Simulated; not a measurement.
# CH₃BO₂: one molecule under many settings

How do the results and run time of CH₃BO₂ respond when the settings are drawn wide?

Method: the settings change from run to run; program: unnamed code, Gaussian basis.

## 1. The molecule

The structure was relaxed beforehand with PBE0-D4 in a triple-zeta def2 set.

7 atoms, charge 0, spin multiplicity 1.

Atoms are counted from 1 here; the program's logs count them from 0.

Bond lengths: B1–C2 1.559 Å, B1–H5 1.191 Å, B1–H6 1.191 Å, C2–O3 1.211 Å, C2–O4 1.331 Å, O4–H7 0.971 Å. Angles: C2–B1–H5 118.9°, C2–B1–H6 118.9°, H5–B1–H6 121.8°, B1–C2–O3 113.6°, B1–C2–O4 122.8°, O3–C2–O4 123.6°, C2–O4–H7 107.5°.

As a file:

```xyz
7

B    -0.60314    0.93576   -0.18670
C     0.10868   -0.43106    0.05029
O    -0.64648   -1.37760    0.04539
O     1.42219   -0.53667    0.23913
H    -0.78370    1.30433   -1.30431
H    -1.06037    1.51585    0.74708
H     1.62392   -1.47870    0.36342
```

## 2. wB97X/6-31G*

This run has coordinates scaled by 0.96.

The input, in.yaml:

```yaml
crystal:
  periodic: [false, false, false]
  atoms:
    - {symbol: B, position_ang: [-0.579013, 0.898330, -0.179236]}
    - {symbol: C, position_ang: [0.104334, -0.413814, 0.048283]}
    - {symbol: O, position_ang: [-0.620625, -1.322501, 0.043571]}
    - {symbol: O, position_ang: [1.365298, -0.515205, 0.229570]}
    - {symbol: H, position_ang: [-0.752351, 1.252153, -1.252134]}
    - {symbol: H, position_ang: [-1.017952, 1.455211, 0.717194]}
    - {symbol: H, position_ang: [1.558967, -1.419550, 0.348881]}
basis:
  gaussian: {orbitals: "6-31G*"}
hamiltonian: {xc: {name: wB97X}}
```

The run is started by

```
$ dft run in.yaml --threads 2 --pin off --events-out ev --progress --plain --max-ram 4352MiB
```

What it wrote:

```text
Functional definition: wB97X
  name "wB97X"
  cite "Chai & Head-Gordon, J. Chem. Phys. 128, 084106 (2008) doi:10.1063/1.2834918"
  cite "Becke, J. Chem. Phys. 107, 8554 (1997) doi:10.1063/1.475007"
  parameter omega = 0.3/bohr
  parameter cx = 0.157706
  parameter cx1 = 0.726479
  parameter cx2 = 1.04760
  parameter cx3 = -5.70635
  parameter cx4 = 13.2794
  parameter css1 = -4.33879
  parameter css2 = 18.2308
  parameter css3 = -31.7430
  parameter css4 = 17.2901
  parameter cos1 = 2.37031
  parameter cos2 = -11.3995
  parameter cos3 = 6.58405
  parameter cos4 = -3.78132
  # The coefficients of nought are those of the uniform gas.
  exchange = spin_sum(e_x_unif_sr(omega)*poly(b97_u_x, 1 - cx, cx1, cx2, cx3, cx4)) + cx*exact_x_sr(omega)
      + exact_x_lr(omega)
  correlation = spin_sum(e_c_pw_same_spin*poly(b97_u_same, 1, css1, css2, css3, css4))
      + integral(e_c_pw_opposite_spin*poly(b97_u_opposite, 1, cos1, cos2, cos3, cos4))
710 factors; their error is unknown
166 factors; integrals over basis functions are off by at most 3.9e-6 eV
mean field evaluation 1: about -5849.7978 eV, gradient 4.6e1 eV
mean field evaluation 2: about -5849.1638 eV, gradient 5.3e1 eV
mean field evaluation 4: about -5853.5187 eV, gradient 2.7e0 eV
mean field evaluation 8: about -5853.5327 eV, gradient 3.4e-2 eV
mean field evaluation 16: about -5853.5000 eV, gradient 3.2e-5 eV
mean field -5853.49997784 eV, -215.1121565409 hartree, gradient 3.2e-5 eV, S^2 0.000000; 0 other end points of the search recorded, 0 dependent functions left out
reference -5853.49996128 eV, -215.1121559321 hartree; 15, 15 occupied and 51, 51 virtual orbitals, 710 factors
Total energy: -5853.49996128 eV, -215.1121559321 hartree
```

Run time: 2.1 s. Hardware: 2 threads of Arm Neoverse V1, shared host.

## 3. B2PLYP/def2-TZVP

Options: a grid of angular degree 47, finite nuclei, relativity set to scalar.

The input, in.yaml:

```yaml
crystal:
  periodic: [false, false, false]
  atoms:
    - {symbol: B, position_ang: [-0.603139, 0.935760, -0.186704]}
    - {symbol: C, position_ang: [0.108681, -0.431057, 0.050295]}
    - {symbol: O, position_ang: [-0.646485, -1.377605, 0.045386]}
    - {symbol: O, position_ang: [1.422185, -0.536672, 0.239135]}
    - {symbol: H, position_ang: [-0.783699, 1.304326, -1.304306]}
    - {symbol: H, position_ang: [-1.060367, 1.515845, 0.747077]}
    - {symbol: H, position_ang: [1.623924, -1.478698, 0.363418]}
basis:
  gaussian: {orbitals: def2-TZVP, final_grid: {core_spheres: 20, valence_spheres: 16, degree: 47}, nuclear_model: gaussian}
hamiltonian: {xc: {name: B2PLYP}, pseudopotentials: {relativity: scalar}}
output: {forces: true}
```

Launched as before.

What it wrote:

```text
Functional definition: B2PLYP
  name "B2PLYP"
  cite "Grimme, J. Chem. Phys. 124, 034108 (2006) doi:10.1063/1.2148954"
  cite "Becke, Phys. Rev. A 38, 3098 (1988) doi:10.1103/PhysRevA.38.3098"
  cite "Lee, Yang & Parr, Phys. Rev. B 37, 785 (1988) doi:10.1103/PhysRevB.37.785"
  parameter a = 0.53
  parameter c = 0.27
  exchange = (1 - a)*b88_x + a*exact_x
  correlation = (1 - c)*lyp_c + c*(mp2_os + mp2_ss)
960 factors; integrals over basis functions are off by at most 1.1e-3 eV
mean field evaluation 1: about -5847.0547 eV, gradient 4.7e1 eV
mean field evaluation 2: about -5847.0529 eV, gradient 4.7e1 eV
mean field evaluation 4: about -5850.4877 eV, gradient 9.7e0 eV
mean field evaluation 8: about -5850.6553 eV, gradient 1.6e-1 eV
mean field evaluation 16: about -5850.6555 eV, gradient 3.5e-5 eV
mean field -5850.65547009 eV, -215.0076228089 hartree, gradient 8.5e-6 eV, S^2 0.000000; 0 other end points of the search recorded, 0 dependent functions left out
4 core orbitals not correlated: weight in the atoms' cores, before any rotation towards them, 1.000 or more for the frozen orbitals, at most 0.000 for the correlated occupied ones
reference -5850.65561493 eV, -215.0076281319 hartree; 11, 11 occupied and 127, 127 virtual orbitals, 960 factors
second order -23.61856442 eV of doubles, -0.00000000 eV of singles
the calculation of the forces begins
Total energy: -5857.03262732 eV, -215.2419790148 hartree
Relativity: scalar
Atom 0 at    -0.603139     0.935760    -0.186704 Å, force    -0.091411     0.177664    -0.030158 eV/Å
Atom 1 at     0.108681    -0.431057     0.050295 Å, force    -0.055141     0.399550    -0.049258 eV/Å
Atom 2 at    -0.646485    -1.377605     0.045386 Å, force    -0.351159    -0.454143    -0.000477 eV/Å
Atom 3 at     1.422185    -0.536672     0.239135 Å, force     0.388049     0.104822     0.041839 eV/Å
Atom 4 at    -0.783699     1.304326    -1.304306 Å, force     0.022246    -0.039070     0.123917 eV/Å
Atom 5 at    -1.060367     1.515845     0.747077 Å, force     0.052526    -0.062533    -0.103550 eV/Å
Atom 6 at     1.623924    -1.478698     0.363418 Å, force     0.034891    -0.126291     0.017687 eV/Å
Dipole moment:     0.281284     0.107560     0.027027 e Å
```

It took 11 s on 2 threads of Arm Neoverse V1, shared host; peak memory 0.47 GiB.

Largest force 0.574 eV/Å, dipole 1.45 D.

## 4. BLYP/def2-mTZVPP

Options: D3(BJ) dispersion, relativity set to none.

Edit in.yaml of step 3 so:

```diff
@@ -11,4 +11,3 @@
 basis:
-  gaussian: {orbitals: def2-TZVP, final_grid: {core_spheres: 20, valence_spheres: 16, degree: 47}, nuclear_model: gaussian}
-hamiltonian: {xc: {name: B2PLYP}, pseudopotentials: {relativity: scalar}}
-output: {forces: true}
+  gaussian: {orbitals: def2-mTZVPP}
+hamiltonian: {xc: {name: BLYP}, dispersion: d3bj, pseudopotentials: {relativity: none}}
```

The command is unchanged.

What it wrote:

```text
Functional definition: BLYP
  name "BLYP"
  cite "Becke, Phys. Rev. A 38, 3098 (1988) doi:10.1103/PhysRevA.38.3098"
  cite "Lee, Yang & Parr, Phys. Rev. B 37, 785 (1988) doi:10.1103/PhysRevB.37.785"
  parameter beta = 0.0042
  parameter a = 0.04918
  parameter b = 0.132
  parameter c = 0.2533
  parameter d = 0.349
  exchange = b88_x(beta = beta)
  correlation = lyp_c(a = a, b = b, c = c, d = d)
834 factors; their error is unknown
mean field evaluation 1: about -5849.3720 eV, gradient 6.5e1 eV
mean field evaluation 2: about -5803.0685 eV, gradient 1.5e2 eV
mean field evaluation 4: about -5856.2182 eV, gradient 1.5e1 eV
mean field evaluation 8: about -5856.6684 eV, gradient 5.8e-2 eV
mean field evaluation 16: about -5856.6555 eV, gradient 3.4e-5 eV
mean field -5856.65550951 eV, -215.2281201908 hartree, gradient 3.4e-5 eV, S^2 0.000000; 0 other end points of the search recorded, 0 dependent functions left out
reference -5856.65581907 eV, -215.2281315668 hartree; 15, 15 occupied and 86, 86 virtual orbitals, 834 factors
Total energy: -5856.85907202 eV, -215.2356009752 hartree
```

It took 0.9 s on 2 threads of Arm Neoverse V1, shared host.

## 5. r2SCAN0/6-31++G**

Set apart from the defaults: the search for lower states set to light.

Edit in.yaml of step 4 so:

```diff
@@ -11,3 +11,4 @@
 basis:
-  gaussian: {orbitals: def2-mTZVPP}
-hamiltonian: {xc: {name: BLYP}, dispersion: d3bj, pseudopotentials: {relativity: none}}
+  gaussian: {orbitals: "6-31++G**"}
+hamiltonian: {xc: {name: r2SCAN0}}
+scf: {lower_state_search: light}
```

The command is unchanged.

What it wrote:

```text
Functional definition: r2SCAN0
  name "r2SCAN0"
  cite "Bursch, Neugebauer, Ehlert & Grimme, J. Chem. Phys. 156, 134105 (2022) doi:10.1063/5.0086040"
  cite "Furness, Kaplan, Ning, Perdew & Sun, J. Phys. Chem. Lett. 11, 8208 (2020) doi:10.1021/acs.jpclett.0c02405"
  cite "Furness, Kaplan, Ning, Perdew & Sun, J. Phys. Chem. Lett. 11, 9248 (2020) doi:10.1021/acs.jpclett.0c03077"
  parent r2scan
  parameter a = 0.25
  parameter k0 = 0.174
  parameter k1 = 0.065
  parameter a1 = 4.9479
  exchange = (1 - a)*r2scan_x(k0 = k0, k1 = k1, a1 = a1) + a*exact_x
  correlation = r2scan_c
872 factors; their error is unknown
mean field evaluation 1: about -5847.7689 eV, gradient 4.8e1 eV
mean field evaluation 2: about -5843.3032 eV, gradient 6.8e1 eV
mean field evaluation 4: about -5851.8582 eV, gradient 4.3e0 eV
mean field evaluation 8: about -5851.8938 eV, gradient 6.3e-2 eV
mean field evaluation 16: about -5851.8867 eV, gradient 6.2e-5 eV
mean field -5851.88673947 eV, -215.0528711244 hartree, gradient 6.2e-5 eV, S^2 0.000000; 0 other end points of the search recorded, 0 dependent functions left out
reference -5851.88676240 eV, -215.0528719669 hartree; 15, 15 occupied and 79, 79 virtual orbitals, 872 factors
Total energy: -5851.88676240 eV, -215.0528719669 hartree
```

It took 2.3 s on 2 threads of Arm Neoverse V1, shared host.

## 6. SVWN5/aug-cc-pVDZ

Edit in.yaml of step 5 so:

```diff
@@ -11,4 +11,3 @@
 basis:
-  gaussian: {orbitals: "6-31++G**"}
-hamiltonian: {xc: {name: r2SCAN0}}
-scf: {lower_state_search: light}
+  gaussian: {orbitals: aug-cc-pVDZ}
+hamiltonian: {xc: {name: SVWN5}}
```

Same command.

What it wrote:

```text
Functional definition: SVWN5
  name "SVWN5"
  cite "Dirac, Proc. Camb. Phil. Soc. 26, 376 (1930) doi:10.1017/S0305004100016108"
  cite "Slater, Phys. Rev. 81, 385 (1951) doi:10.1103/PhysRev.81.385"
  cite "Vosko, Wilk & Nusair, Can. J. Phys. 58, 1200 (1980) doi:10.1139/p80-159"
  exchange = slater_x
  correlation = vwn5_c
955 factors; their error is unknown
mean field evaluation 1: about -5802.9095 eV, gradient 5.7e1 eV
mean field evaluation 2: about -5773.5538 eV, gradient 1.3e2 eV
mean field evaluation 4: about -5809.3070 eV, gradient 1.3e1 eV
mean field evaluation 8: about -5809.6377 eV, gradient 1.1e-1 eV
mean field evaluation 16: about -5809.6061 eV, gradient 2.4e-4 eV
mean field -5809.60607187 eV, -213.4990852489 hartree, gradient 5.4e-5 eV, S^2 0.000000; 0 other end points of the search recorded, 0 dependent functions left out
reference -5809.60613197 eV, -213.4990874575 hartree; 15, 15 occupied and 104, 104 virtual orbitals, 955 factors
Total energy: -5809.60613197 eV, -213.4990874575 hartree
```

It took 0.75 s on 2 threads of Arm Neoverse V1, shared host.

## 7. BHLYP/def2-TZVP

This run has D3(BJ) with three-body dispersion.

Edit in.yaml of step 6 so:

```diff
@@ -11,3 +11,3 @@
 basis:
-  gaussian: {orbitals: aug-cc-pVDZ}
-hamiltonian: {xc: {name: SVWN5}}
+  gaussian: {orbitals: def2-TZVP}
+hamiltonian: {xc: {name: BHLYP}, dispersion: d3bjatm}
```

Same command.

What it wrote:

```text
Functional definition: BHLYP
  name "BHLYP"
  cite "Becke, J. Chem. Phys. 98, 1372 (1993) doi:10.1063/1.464304"
  cite "Becke, Phys. Rev. A 38, 3098 (1988) doi:10.1103/PhysRevA.38.3098"
  cite "Lee, Yang & Parr, Phys. Rev. B 37, 785 (1988) doi:10.1103/PhysRevB.37.785"
  parameter a = 0.5
  exchange = (1 - a)*b88_x + a*exact_x
  correlation = lyp_c
916 factors; their error is unknown
mean field evaluation 1: about -5851.2372 eV, gradient 4.8e1 eV
mean field evaluation 2: about -5849.4018 eV, gradient 5.9e1 eV
mean field evaluation 4: about -5854.9758 eV, gradient 3.2e0 eV
mean field evaluation 8: about -5854.9928 eV, gradient 6.4e-2 eV
mean field evaluation 16: about -5855.0230 eV, gradient 5.1e-5 eV
mean field -5855.02301387 eV, -215.1681270826 hartree, gradient 5.1e-5 eV, S^2 0.000000; 0 other end points of the search recorded, 0 dependent functions left out
reference -5855.02316792 eV, -215.1681327437 hartree; 15, 15 occupied and 127, 127 virtual orbitals, 916 factors
Total energy: -5855.14956632 eV, -215.1727777992 hartree
```

Wall time 1.6 s (2 threads of Arm Neoverse V1, shared host).

## 8. PBE0/6-31G*

Set apart from the defaults: atoms shaken by 0.03 Å, the search for lower states set to off.

The input, in.yaml:

```yaml
crystal:
  periodic: [false, false, false]
  atoms:
    - {symbol: B, position_ang: [-0.600553, 0.876855, -0.189713]}
    - {symbol: C, position_ang: [0.124792, -0.468282, 0.077040]}
    - {symbol: O, position_ang: [-0.574533, -1.377671, 0.024649]}
    - {symbol: O, position_ang: [1.463553, -0.527099, 0.206852]}
    - {symbol: H, position_ang: [-0.810282, 1.301563, -1.306748]}
    - {symbol: H, position_ang: [-1.071407, 1.451162, 0.731643]}
    - {symbol: H, position_ang: [1.633844, -1.451641, 0.356780]}
basis:
  gaussian: {orbitals: "6-31G*"}
hamiltonian: {xc: {name: PBE0}}
scf: {lower_state_search: off}
```

Same command.

What it wrote:

```text
Functional definition: PBE0
  name "PBE0"
  cite "Adamo & Barone, J. Chem. Phys. 110, 6158 (1999) doi:10.1063/1.478522"
  cite "Perdew, Burke & Ernzerhof, Phys. Rev. Lett. 77, 3865 (1996) doi:10.1103/PhysRevLett.77.3865"
  parent pbe
  parameter a = 0.25
  parameter kappa = 0.804
  parameter beta = 0.06672455060314922
  exchange = (1 - a)*pbe_x(kappa = kappa, mu = beta*pi^2/3) + a*exact_x
  correlation = pbe_c(beta = beta)
these checks for a lower state are left out or cut short: stability, starts, cluster_reference, orbital_swaps, neighbouring_geometries, increment
730 factors; their error is unknown
mean field evaluation 1: about -5844.9454 eV, gradient 4.6e1 eV
mean field evaluation 2: about -5839.0631 eV, gradient 7.3e1 eV
mean field evaluation 4: about -5848.5134 eV, gradient 4.3e0 eV
mean field evaluation 8: about -5848.5464 eV, gradient 5.6e-2 eV
mean field evaluation 16: about -5848.5236 eV, gradient 2.2e-6 eV
mean field -5848.52363980 eV, -214.9292794908 hartree, gradient 2.2e-6 eV, S^2 0.000000; 0 other end points of the search recorded, 0 dependent functions left out
reference -5848.52365545 eV, -214.9292800659 hartree; 15, 15 occupied and 51, 51 virtual orbitals, 730 factors
Total energy: -5848.52365545 eV, -214.9292800659 hartree
Checks for a lower state left out: stability, starts, cluster_reference, orbital_swaps, neighbouring_geometries, increment
```

It took 0.5 s on 2 threads of Arm Neoverse V1, shared host.

## 9. BLYP/aug-pcseg-2

The input, in.yaml:

```yaml
crystal:
  periodic: [false, false, false]
  atoms:
    - {symbol: B, position_ang: [-0.603139, 0.935760, -0.186704]}
    - {symbol: C, position_ang: [0.108681, -0.431057, 0.050295]}
    - {symbol: O, position_ang: [-0.646485, -1.377605, 0.045386]}
    - {symbol: O, position_ang: [1.422185, -0.536672, 0.239135]}
    - {symbol: H, position_ang: [-0.783699, 1.304326, -1.304306]}
    - {symbol: H, position_ang: [-1.060367, 1.515845, 0.747077]}
    - {symbol: H, position_ang: [1.623924, -1.478698, 0.363418]}
basis:
  gaussian: {orbitals: aug-pcseg-2}
hamiltonian: {xc: {name: BLYP}}
output: {forces: true}
```

Launched as before.

What it wrote:

```text
Functional definition: BLYP
  name "BLYP"
  cite "Becke, Phys. Rev. A 38, 3098 (1988) doi:10.1103/PhysRevA.38.3098"
  cite "Lee, Yang & Parr, Phys. Rev. B 37, 785 (1988) doi:10.1103/PhysRevB.37.785"
  parameter beta = 0.0042
  parameter a = 0.04918
  parameter b = 0.132
  parameter c = 0.2533
  parameter d = 0.349
  exchange = b88_x(beta = beta)
  correlation = lyp_c(a = a, b = b, c = c, d = d)
973 factors; their error is unknown
mean field evaluation 1: about -5849.2834 eV, gradient 6.5e1 eV
mean field evaluation 2: about -5810.4959 eV, gradient 1.4e2 eV
mean field evaluation 4: about -5856.6131 eV, gradient 1.5e1 eV
mean field evaluation 8: about -5857.0425 eV, gradient 9.5e-2 eV
mean field evaluation 16: about -5856.9935 eV, gradient 1.3e-5 eV
mean field -5856.99350341 eV, -215.2405412376 hartree, gradient 4.0e-5 eV, S^2 0.000000; 0 other end points of the search recorded, 0 dependent functions left out
the calculation of the forces begins
reference -5856.99388144 eV, -215.2405551298 hartree; 15, 15 occupied and 238, 238 virtual orbitals, 973 factors
Total energy: -5856.99388144 eV, -215.2405551298 hartree
Atom 0 at    -0.603139     0.935760    -0.186704 Å, force    -0.058672     0.095452    -0.017358 eV/Å
Atom 1 at     0.108681    -0.431057     0.050295 Å, force    -0.045621     1.189959    -0.129293 eV/Å
Atom 2 at    -0.646485    -1.377605     0.045386 Å, force    -0.999112    -1.163468    -0.015240 eV/Å
Atom 3 at     1.422185    -0.536672     0.239135 Å, force     0.930146     0.381180     0.086838 eV/Å
Atom 4 at    -0.783699     1.304326    -1.304306 Å, force    -0.018266     0.013699    -0.002210 eV/Å
Atom 5 at    -1.060367     1.515845     0.747077 Å, force    -0.018231     0.013291    -0.005665 eV/Å
Atom 6 at     1.623924    -1.478698     0.363418 Å, force     0.209756    -0.530113     0.082929 eV/Å
Dipole moment:     0.280336     0.092548     0.028446 e Å
```

It took 3.7 s on 2 threads of Arm Neoverse V1, shared host.

Largest force 1.534 eV/Å, dipole 1.42 D.

## 10. r2SCAN0/pcseg-2

Options: unrestricted orbitals, atoms shaken by 0.03 Å, a point charge of 0.50 e beside it.

The input, in.yaml:

```yaml
crystal:
  periodic: [false, false, false]
  atoms:
    - {symbol: B, position_ang: [-0.588840, 0.946183, -0.199656]}
    - {symbol: C, position_ang: [0.073591, -0.445928, 0.044330]}
    - {symbol: O, position_ang: [-0.606194, -1.374192, 0.033066]}
    - {symbol: O, position_ang: [1.392660, -0.544742, 0.211549]}
    - {symbol: H, position_ang: [-0.801437, 1.323130, -1.283784]}
    - {symbol: H, position_ang: [-1.030848, 1.478929, 0.756641]}
    - {symbol: H, position_ang: [1.596915, -1.429664, 0.354133]}
basis:
  gaussian: {orbitals: pcseg-2, point_charges: [{charge: 0.50, position_ang: [4.100, -0.957, 0.338]}]}
magnetization: {spin_polarized: true, initial_magnetization: 0}
hamiltonian: {xc: {name: r2SCAN0}}
output: {forces: true}
```

The command is unchanged.

What it wrote:

```text
Functional definition: r2SCAN0
  name "r2SCAN0"
  cite "Bursch, Neugebauer, Ehlert & Grimme, J. Chem. Phys. 156, 134105 (2022) doi:10.1063/5.0086040"
  cite "Furness, Kaplan, Ning, Perdew & Sun, J. Phys. Chem. Lett. 11, 8208 (2020) doi:10.1021/acs.jpclett.0c02405"
  cite "Furness, Kaplan, Ning, Perdew & Sun, J. Phys. Chem. Lett. 11, 9248 (2020) doi:10.1021/acs.jpclett.0c03077"
  parent r2scan
  parameter a = 0.25
  parameter k0 = 0.174
  parameter k1 = 0.065
  parameter a1 = 4.9479
  exchange = (1 - a)*r2scan_x(k0 = k0, k1 = k1, a1 = a1) + a*exact_x
  correlation = r2scan_c
802 factors; their error is unknown
mean field evaluation 1: about -5849.4233 eV, gradient 3.7e1 eV
mean field evaluation 2: about -5846.3889 eV, gradient 4.7e1 eV
mean field evaluation 4: about -5853.6850 eV, gradient 3.1e0 eV
mean field evaluation 8: about -5853.7182 eV, gradient 4.6e-2 eV
mean field evaluation 16: about -5853.7201 eV, gradient 4.3e-5 eV
mean field -5853.72013431 eV, -215.1202471420 hartree, gradient 4.3e-5 eV, S^2 0.000000; 0 other end points of the search recorded, 0 dependent functions left out
the calculation of the forces begins
reference -5853.72014752 eV, -215.1202476273 hartree; 15, 15 occupied and 147, 147 virtual orbitals, 802 factors
Total energy: -5853.72014752 eV, -215.1202476273 hartree
Atom 0 at    -0.588840     0.946183    -0.199656 Å, force    -0.236638    -0.132622     0.542914 eV/Å
Atom 1 at     0.073591    -0.445928     0.044330 Å, force     1.928993     3.514664    -0.549788 eV/Å
Atom 2 at    -0.606194    -1.374192     0.033066 Å, force    -2.985807    -3.787466     0.100121 eV/Å
Atom 3 at     1.392660    -0.544742     0.211549 Å, force     1.071799     2.499665    -0.084743 eV/Å
Atom 4 at    -0.801437     1.323130    -1.283784 Å, force     0.064127     0.136041    -0.384537 eV/Å
Atom 5 at    -1.030848     1.478929     0.756641 Å, force    -0.001174     0.191403     0.029608 eV/Å
Atom 6 at     1.596915    -1.429664     0.354133 Å, force     0.188151    -2.556370     0.369509 eV/Å
Dipole moment:     0.051081     0.192659     0.001944 e Å
```

It took 6.5 s on 2 threads of Arm Neoverse V1, shared host.

Largest force 4.824 eV/Å, dipole 0.96 D, ⟨S²⟩ 0.000.

## 11. All runs side by side

```
            level  charge  multiplicity              geometry  functions  energy (eV)    time
     wB97X/6-31G*       0             1                scaled         66    -5853.500   2.1 s
 B2PLYP/def2-TZVP       0             1               relaxed        142    -5857.033    11 s
 BLYP/def2-mTZVPP       0             1               relaxed        101    -5856.859   0.9 s
r2SCAN0/6-31++G**       0             1               relaxed         94    -5851.887   2.3 s
SVWN5/aug-cc-pVDZ       0             1               relaxed        119    -5809.606  0.75 s
  BHLYP/def2-TZVP       0             1               relaxed        142    -5855.150   1.6 s
      PBE0/6-31G*       0             1                shaken         66    -5848.524   0.5 s
 BLYP/aug-pcseg-2       0             1               relaxed        253    -5856.994   3.7 s
  r2SCAN0/pcseg-2       0             1  shaken, point charge        162    -5853.720   6.5 s
```

## 12. Outcome

```
                                         quantity                   value
                                             runs                       9
                                         quickest      PBE0/6-31G*, 0.5 s
                                          slowest  B2PLYP/def2-TZVP, 11 s
spread of total energies, same state and geometry                 47.4 eV
                  dipole, same state and geometry          1.42 to 1.45 D
```

B2PLYP/def2-TZVP took 21 times as long as PBE0/6-31G*. The jobs differ in tasks and options as well as level. Total energies at one charge and spin differ by 47 eV between levels, so only differences within one level mean anything. At the PBE0-D4/def2-TZVP geometry and in the same state, runs without warnings or point charges leave forces up to 1.53 eV/Å (BLYP/aug-pcseg-2).
